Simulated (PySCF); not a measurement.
# Ag, Ag⁺, Ag²⁺: ionisation energies in aug-cc-pVTZ-PP plus 1 even-tempered diffuse shell per l with ECP28

Each state of silver is computed at each level; their differences give the ionisation energy. How far do the methods differ?

The numbers are computed with PySCF 2.14.0 (unrestricted determinants in a Gaussian basis, no spin-orbit coupling in the energies), except any that are marked as measured or tabulated.

## 1. Starting point

```
Element                                   : silver (Z = 47)
Basis                                     : aug-cc-pVTZ-PP with one added diffuse shell each of s, p, d, f, g type with ECP28MDF (7s7p6d4f3g, 113 functions)
Hamiltonian                               : a scalar-relativistic core potential
State 1                                   : Ag: [Kr] 4d10 5s1, 2S determinant
State 2                                   : Ag⁺: [Kr] 4d10, closed-shell 1S
State 3                                   : Ag²⁺: [Kr] 4d9, 2D determinant
Methods                                   : UHF, LDA, PBE, PBE0, r2SCAN, revPBE, wB97M-V, PBEsol, MP2
Core shells frozen in the correlated runs : valence: 4s2 4p6 (for Ag)
```

Outer shells as boxes (Hund's rule):

Ag [Kr] 4d10 5s1
```
[Kr] core
4d [↑↓][↑↓][↑↓][↑↓][↑↓]
5s [↑ ]
```

Ag+ [Kr] 4d10
```
[Kr] core
4d [↑↓][↑↓][↑↓][↑↓][↑↓]
```

Ag2+ [Kr] 4d9
```
[Kr] core
4d [↑↓][↑↓][↑↓][↑↓][↑ ]
```

The runs were made by one driver on top of PySCF. The scripts below sum up each run's settings (the driver also hands on starting orbitals that pick excited configurations, and frozen orbitals as a list rather than a count), and the logs come from the driver's own runs. The driver starts from symmetry-adapted Hartree-Fock orbitals, holds the occupation by maximum overlap and uses a logarithmic radial grid for functionals, so a plain start would take other cycles.

The integrals over 113 functions and the set-up took 2.9 s of CPU time.

## 2. Ag

UHF:

File input.py:

```python
from pyscf import gto, scf, dft, mp, cc
import basis_set_exchange as bse
txt = bse.get_basis("aug-cc-pVTZ-PP", elements=["Ag"], fmt="nwchem", header=False, augment_diffuse=1)
cut = txt.index("\nECP")
mol = gto.M(atom="Ag 0 0 0", charge=0, spin=1, symmetry="D2h",
            basis=gto.basis.parse(txt[:cut]),
            ecp={"Ag": gto.basis.parse_ecp(txt[cut:])})
mf = scf.UHF(mol)
mf.irrep_nelec = {'Ag': (4, 3), 'B1g': (1, 1), 'B2g': (1, 1), 'B3g': (1, 1), 'B1u': (1, 1), 'B2u': (1, 1), 'B3u': (1, 1)}
mf.kernel()
```

Log:

```text
damping factor = 0
level_shift factor = 0
DIIS = <class 'pyscf.scf.diis.CDIIS'>
diis_start_cycle = 1
diis_space = 10
diis_damp = 0
SCF conv_tol = 1e-09
SCF conv_tol_grad = None
number electrons alpha = 10  beta = 9
cycle= 1 E= -146.055577753166  delta_E= -3.07e-10  |g|= 7.33e-06  |ddm|= 3.14e-05
converged SCF energy = -146.055577753166  <S^2> = 0.75192377  2S+1 = 2.0019228
```

It used 2.7 s of CPU time after the integrals (shared host).

The occupied shells:

| shell | electrons | mean orbital energy (eV) | spread (eV) | rms radius (bohr) |
| --- | --- | --- | --- | --- |
| 4s α | 1 | -118.60 | 0 | 0.984 |
| 4s β | 1 | -118.58 | 0 | 0.984 |
| 4p β | 3 | -76.441 | 0 | 1.08 |
| 4p α | 3 | -76.330 | 0 | 1.08 |
| 4d α | 5 | -13.879 | 0 | 1.54 |
| 4d β | 5 | -13.812 | 0 | 1.54 |
| 5s α | 1 | -6.493 | 0 | 3.72 |

⟨S²⟩ = 0.752, ⟨L²⟩ = 0.00.

Energies and moments cover only the electrons outside the core potential.

LDA:

Changes to input.py:

```diff
@@ -7,3 +7,3 @@
             ecp={"Ag": gto.basis.parse_ecp(txt[cut:])})
-mf = scf.UHF(mol)
+mf = dft.UKS(mol, xc="LDA,VWN")
 mf.irrep_nelec = {'Ag': (4, 3), 'B1g': (1, 1), 'B2g': (1, 1), 'B3g': (1, 1), 'B1u': (1, 1), 'B2u': (1, 1), 'B3u': (1, 1)}
```

Log:

```text
damping factor = 0
level_shift factor = 0
DIIS = <class 'pyscf.scf.diis.CDIIS'>
diis_start_cycle = 1
diis_space = 10
diis_damp = 0
SCF conv_tol = 1e-09
SCF conv_tol_grad = None
number electrons alpha = 10  beta = 9
XC functionals = LDA,VWN
    P. A. M. Dirac.,  Math. Proc. Cambridge Philos. Soc. 26, 376 (1930)
    F. Bloch.,  Z. Phys. 57, 545 (1929)
    S. H. Vosko, L. Wilk, and M. Nusair.,  Can. J. Phys. 58, 1200 (1980)
cycle= 1 E= -146.629917888659  delta_E= 0.00135  |g|= 0.29  |ddm|= 0.311
cycle= 2 E= -146.584272944648  delta_E= 0.0456  |g|= 0.522  |ddm|= 0.324
cycle= 3 E= -146.652454049441  delta_E= -0.0682  |g|= 0.0167  |ddm|= 0.201
cycle= 4 E= -146.652559499861  delta_E= -0.000105  |g|= 0.00246  |ddm|= 0.0123
cycle= 5 E= -146.652561326543  delta_E= -1.83e-06  |g|= 1.48e-05  |ddm|= 0.00116
cycle= 6 E= -146.652561326643  delta_E= -1e-10  |g|= 1.3e-06  |ddm|= 1.62e-05
converged SCF energy = -146.652561326643  <S^2> = 0.75097042  2S+1 = 2.0009702
```

CPU time 1.2 s on a shared host, the integrals not counted.

PBE:

Changes to input.py:

```diff
@@ -7,3 +7,3 @@
             ecp={"Ag": gto.basis.parse_ecp(txt[cut:])})
-mf = dft.UKS(mol, xc="LDA,VWN")
+mf = dft.UKS(mol, xc="PBE")
 mf.irrep_nelec = {'Ag': (4, 3), 'B1g': (1, 1), 'B2g': (1, 1), 'B3g': (1, 1), 'B1u': (1, 1), 'B2u': (1, 1), 'B3u': (1, 1)}
```

Log:

```text
damping factor = 0
level_shift factor = 0
DIIS = <class 'pyscf.scf.diis.CDIIS'>
diis_start_cycle = 1
diis_space = 10
diis_damp = 0
SCF conv_tol = 1e-09
SCF conv_tol_grad = None
number electrons alpha = 10  beta = 9
XC functionals = PBE
    J. P. Perdew, K. Burke, and M. Ernzerhof.,  Phys. Rev. Lett. 77, 3865 (1996)
    J. P. Perdew, K. Burke, and M. Ernzerhof.,  Phys. Rev. Lett. 78, 1396 (1997)
    J. P. Perdew, K. Burke, and M. Ernzerhof.,  Phys. Rev. Lett. 77, 3865 (1996)
    J. P. Perdew, K. Burke, and M. Ernzerhof.,  Phys. Rev. Lett. 78, 1396 (1997)
cycle= 1 E= -146.918957464303  delta_E= -0.00749  |g|= 0.178  |ddm|= 0.256
cycle= 2 E= -146.900214852162  delta_E= 0.0187  |g|= 0.329  |ddm|= 0.21
cycle= 3 E= -146.92780980999  delta_E= -0.0276  |g|= 0.0112  |ddm|= 0.129
cycle= 4 E= -146.927856126882  delta_E= -4.63e-05  |g|= 0.000965  |ddm|= 0.00789
cycle= 5 E= -146.927856413618  delta_E= -2.87e-07  |g|= 1.13e-05  |ddm|= 0.000501
cycle= 6 E= -146.927856413677  delta_E= -5.9e-11  |g|= 6.47e-07  |ddm|= 1.17e-05
converged SCF energy = -146.927856413677  <S^2> = 0.75132327  2S+1 = 2.0013228
```

CPU time 2 s on a shared host, the integrals not counted.

PBE0:

Changes to input.py:

```diff
@@ -7,3 +7,3 @@
             ecp={"Ag": gto.basis.parse_ecp(txt[cut:])})
-mf = dft.UKS(mol, xc="PBE")
+mf = dft.UKS(mol, xc="PBE0")
 mf.irrep_nelec = {'Ag': (4, 3), 'B1g': (1, 1), 'B2g': (1, 1), 'B3g': (1, 1), 'B1u': (1, 1), 'B2u': (1, 1), 'B3u': (1, 1)}
```

Log:

```text
damping factor = 0
level_shift factor = 0
DIIS = <class 'pyscf.scf.diis.CDIIS'>
diis_start_cycle = 1
diis_space = 10
diis_damp = 0
SCF conv_tol = 1e-09
SCF conv_tol_grad = None
number electrons alpha = 10  beta = 9
XC functionals = PBE0
    C. Adamo and V. Barone.,  J. Chem. Phys. 110, 6158 (1999)
    M. Ernzerhof and G. E. Scuseria.,  J. Chem. Phys. 110, 5029 (1999)
cycle= 1 E= -146.906586592061  delta_E= -0.00676  |g|= 0.0861  |ddm|= 0.16
cycle= 2 E= -146.904933854938  delta_E= 0.00165  |g|= 0.122  |ddm|= 0.091
cycle= 3 E= -146.908556454321  delta_E= -0.00362  |g|= 0.00136  |ddm|= 0.0484
cycle= 4 E= -146.908558380498  delta_E= -1.93e-06  |g|= 0.00107  |ddm|= 0.0039
cycle= 5 E= -146.908558716784  delta_E= -3.36e-07  |g|= 3.83e-05  |ddm|= 0.00092
cycle= 6 E= -146.908558717647  delta_E= -8.63e-10  |g|= 2.76e-06  |ddm|= 8.91e-05
converged SCF energy = -146.908558717647  <S^2> = 0.7513533  2S+1 = 2.0013528
```

It used 2.9 s of CPU time after the integrals (shared host).

r2SCAN:

Changes to input.py:

```diff
@@ -7,3 +7,3 @@
             ecp={"Ag": gto.basis.parse_ecp(txt[cut:])})
-mf = dft.UKS(mol, xc="PBE0")
+mf = dft.UKS(mol, xc="R2SCAN")
 mf.irrep_nelec = {'Ag': (4, 3), 'B1g': (1, 1), 'B2g': (1, 1), 'B3g': (1, 1), 'B1u': (1, 1), 'B2u': (1, 1), 'B3u': (1, 1)}
```

Log:

```text
damping factor = 0
level_shift factor = 0
DIIS = <class 'pyscf.scf.diis.CDIIS'>
diis_start_cycle = 1
diis_space = 10
diis_damp = 0
SCF conv_tol = 1e-09
SCF conv_tol_grad = None
number electrons alpha = 10  beta = 9
XC functionals = R2SCAN
    J. W. Furness, A. D. Kaplan, J. Ning, J. P. Perdew, and J. Sun.,  J. Phys. Chem. Lett. 11, 8208-8215 (2020)
    J. W. Furness, A. D. Kaplan, J. Ning, J. P. Perdew, and J. Sun.,  J. Phys. Chem. Lett. 11, 9248-9248 (2020)
    J. W. Furness, A. D. Kaplan, J. Ning, J. P. Perdew, and J. Sun.,  J. Phys. Chem. Lett. 11, 8208-8215 (2020)
    J. W. Furness, A. D. Kaplan, J. Ning, J. P. Perdew, and J. Sun.,  J. Phys. Chem. Lett. 11, 9248-9248 (2020)
cycle= 1 E= -146.956955869518  delta_E= -0.00873  |g|= 0.0921  |ddm|= 0.213
cycle= 2 E= -146.953199200711  delta_E= 0.00376  |g|= 0.158  |ddm|= 0.113
cycle= 3 E= -146.95955979156  delta_E= -0.00636  |g|= 0.00459  |ddm|= 0.062
cycle= 4 E= -146.959574248578  delta_E= -1.45e-05  |g|= 0.00208  |ddm|= 0.00916
cycle= 5 E= -146.959576287334  delta_E= -2.04e-06  |g|= 4.75e-05  |ddm|= 0.00411
cycle= 6 E= -146.959576290946  delta_E= -3.61e-09  |g|= 4.96e-06  |ddm|= 0.000375
cycle= 7 E= -146.959576290964  delta_E= -1.83e-11  |g|= 2.74e-07  |ddm|= 1.6e-05
converged SCF energy = -146.959576290964  <S^2> = 0.75309603  2S+1 = 2.0030936
```

It used 5.5 s of CPU time after the integrals (shared host).

revPBE:

Changes to input.py:

```diff
@@ -7,3 +7,3 @@
             ecp={"Ag": gto.basis.parse_ecp(txt[cut:])})
-mf = dft.UKS(mol, xc="R2SCAN")
+mf = dft.UKS(mol, xc="PBE_R,PBE")
 mf.irrep_nelec = {'Ag': (4, 3), 'B1g': (1, 1), 'B2g': (1, 1), 'B3g': (1, 1), 'B1u': (1, 1), 'B2u': (1, 1), 'B3u': (1, 1)}
```

Log:

```text
damping factor = 0
level_shift factor = 0
DIIS = <class 'pyscf.scf.diis.CDIIS'>
diis_start_cycle = 1
diis_space = 10
diis_damp = 0
SCF conv_tol = 1e-09
SCF conv_tol_grad = None
number electrons alpha = 10  beta = 9
XC functionals = PBE_R,PBE
    Y. Zhang and W. Yang.,  Phys. Rev. Lett. 80, 890 (1998)
    J. P. Perdew, K. Burke, and M. Ernzerhof.,  Phys. Rev. Lett. 77, 3865 (1996)
    J. P. Perdew, K. Burke, and M. Ernzerhof.,  Phys. Rev. Lett. 78, 1396 (1997)
cycle= 1 E= -146.971290040288  delta_E= -0.0083  |g|= 0.158  |ddm|= 0.247
cycle= 2 E= -146.956323990733  delta_E= 0.015  |g|= 0.294  |ddm|= 0.19
cycle= 3 E= -146.978381507566  delta_E= -0.0221  |g|= 0.0102  |ddm|= 0.116
cycle= 4 E= -146.978419483232  delta_E= -3.8e-05  |g|= 0.000839  |ddm|= 0.00765
cycle= 5 E= -146.978419703405  delta_E= -2.2e-07  |g|= 3.49e-05  |ddm|= 0.000502
cycle= 6 E= -146.978419703894  delta_E= -4.89e-10  |g|= 1.9e-06  |ddm|= 3.25e-05
converged SCF energy = -146.978419703894  <S^2> = 0.75155687  2S+1 = 2.0015563
```

CPU time 2.3 s on a shared host, the integrals not counted.

wB97M-V:

Changes to input.py:

```diff
@@ -7,3 +7,3 @@
             ecp={"Ag": gto.basis.parse_ecp(txt[cut:])})
-mf = dft.UKS(mol, xc="PBE_R,PBE")
+mf = dft.UKS(mol, xc="WB97M_V")
 mf.irrep_nelec = {'Ag': (4, 3), 'B1g': (1, 1), 'B2g': (1, 1), 'B3g': (1, 1), 'B1u': (1, 1), 'B2u': (1, 1), 'B3u': (1, 1)}
```

Log:

```text
damping factor = 0
level_shift factor = 0
DIIS = <class 'pyscf.scf.diis.CDIIS'>
diis_start_cycle = 1
diis_space = 10
diis_damp = 0
SCF conv_tol = 1e-09
SCF conv_tol_grad = None
number electrons alpha = 10  beta = 9
XC functionals = WB97M_V
    N. Mardirossian and M. Head-Gordon.,  J. Chem. Phys. 144, 214110 (2016)
NLC functional = WB97M_V
cycle= 1 E= -146.840925452428  delta_E= -0.00943  |g|= 0.0556  |ddm|= 0.172
cycle= 2 E= -146.841685931845  delta_E= -0.00076  |g|= 0.0521  |ddm|= 0.0682
cycle= 3 E= -146.842387434551  delta_E= -0.000702  |g|= 0.00775  |ddm|= 0.0237
cycle= 4 E= -146.842473332008  delta_E= -8.59e-05  |g|= 0.00076  |ddm|= 0.0232
cycle= 5 E= -146.842474675308  delta_E= -1.34e-06  |g|= 0.000131  |ddm|= 0.00556
cycle= 6 E= -146.842474713622  delta_E= -3.83e-08  |g|= 2.91e-05  |ddm|= 0.00136
cycle= 7 E= -146.842474714425  delta_E= -8.03e-10  |g|= 1.27e-06  |ddm|= 0.000194
converged SCF energy = -146.842474714425  <S^2> = 0.75033536  2S+1 = 2.0003353
```

It used 8.8 s of CPU time after the integrals (shared host).

PBEsol:

Changes to input.py:

```diff
@@ -7,3 +7,3 @@
             ecp={"Ag": gto.basis.parse_ecp(txt[cut:])})
-mf = dft.UKS(mol, xc="WB97M_V")
+mf = dft.UKS(mol, xc="PBEsol")
 mf.irrep_nelec = {'Ag': (4, 3), 'B1g': (1, 1), 'B2g': (1, 1), 'B3g': (1, 1), 'B1u': (1, 1), 'B2u': (1, 1), 'B3u': (1, 1)}
```

Log:

```text
damping factor = 0
level_shift factor = 0
DIIS = <class 'pyscf.scf.diis.CDIIS'>
diis_start_cycle = 1
diis_space = 10
diis_damp = 0
SCF conv_tol = 1e-09
SCF conv_tol_grad = None
number electrons alpha = 10  beta = 9
XC functionals = PBEsol
    J. P. Perdew, A. Ruzsinszky, G. I. Csonka, O. A. Vydrov, G. E. Scuseria, L. A. Constantin, X. Zhou, and K. Burke.,  Phys. Rev. Lett. 100, 136406 (2008)
    J. P. Perdew, A. Ruzsinszky, G. I. Csonka, O. A. Vydrov, G. E. Scuseria, L. A. Constantin, X. Zhou, and K. Burke.,  Phys. Rev. Lett. 100, 136406 (2008)
cycle= 1 E= -146.719785679561  delta_E= -0.00392  |g|= 0.228  |ddm|= 0.272
cycle= 2 E= -146.691176496334  delta_E= 0.0286  |g|= 0.412  |ddm|= 0.26
cycle= 3 E= -146.733863888197  delta_E= -0.0427  |g|= 0.0122  |ddm|= 0.161
cycle= 4 E= -146.733919257755  delta_E= -5.54e-05  |g|= 0.00155  |ddm|= 0.00894
cycle= 5 E= -146.733919961379  delta_E= -7.04e-07  |g|= 1.3e-05  |ddm|= 0.000741
cycle= 6 E= -146.733919961474  delta_E= -9.56e-11  |g|= 8.17e-07  |ddm|= 1.68e-05
converged SCF energy = -146.733919961474  <S^2> = 0.75173111  2S+1 = 2.0017304
```

CPU time 1.7 s on a shared host, the integrals not counted.

MP2 (valence):

Changes to input.py:

```diff
@@ -7,4 +7,5 @@
             ecp={"Ag": gto.basis.parse_ecp(txt[cut:])})
-mf = dft.UKS(mol, xc="PBEsol")
+mf = scf.UHF(mol)
 mf.irrep_nelec = {'Ag': (4, 3), 'B1g': (1, 1), 'B2g': (1, 1), 'B3g': (1, 1), 'B1u': (1, 1), 'B2u': (1, 1), 'B3u': (1, 1)}
 mf.kernel()
+mp.UMP2(mf, frozen=4).kernel()
```

This step left no log, only its results.

CPU time 2 s on a shared host, the integrals not counted.

With 11 electrons correlated, the MP2 correlation energy is -0.41335 hartree (-0.14930 same spin, -0.26404 opposite spin); the SCS form gives -0.36662. Largest pairs of shells: 4d-4d -0.3730, 4d-5s -0.0404, 5s-5s 0.0000.

Radial density 4πr²ρ of Ag at UHF, the electrons outside the core potential:

```
r (bohr)   density  spin density
  0.0180  1.36e-05         0.000
  0.0304  3.41e-05         0.000
  0.0511  8.12e-05         0.000
  0.0859  0.000340         0.000
   0.144   0.00368         0.000
   0.243    0.0587         0.000
   0.409      1.37        -0.001
   0.687      13.7        -0.010
    1.16      14.9        -0.075
    1.94      3.52         0.267
    3.27     0.588         0.323
    5.50    0.0812         0.076
    9.26   0.00211         0.002
```

(Continued in part 2 of 3.)
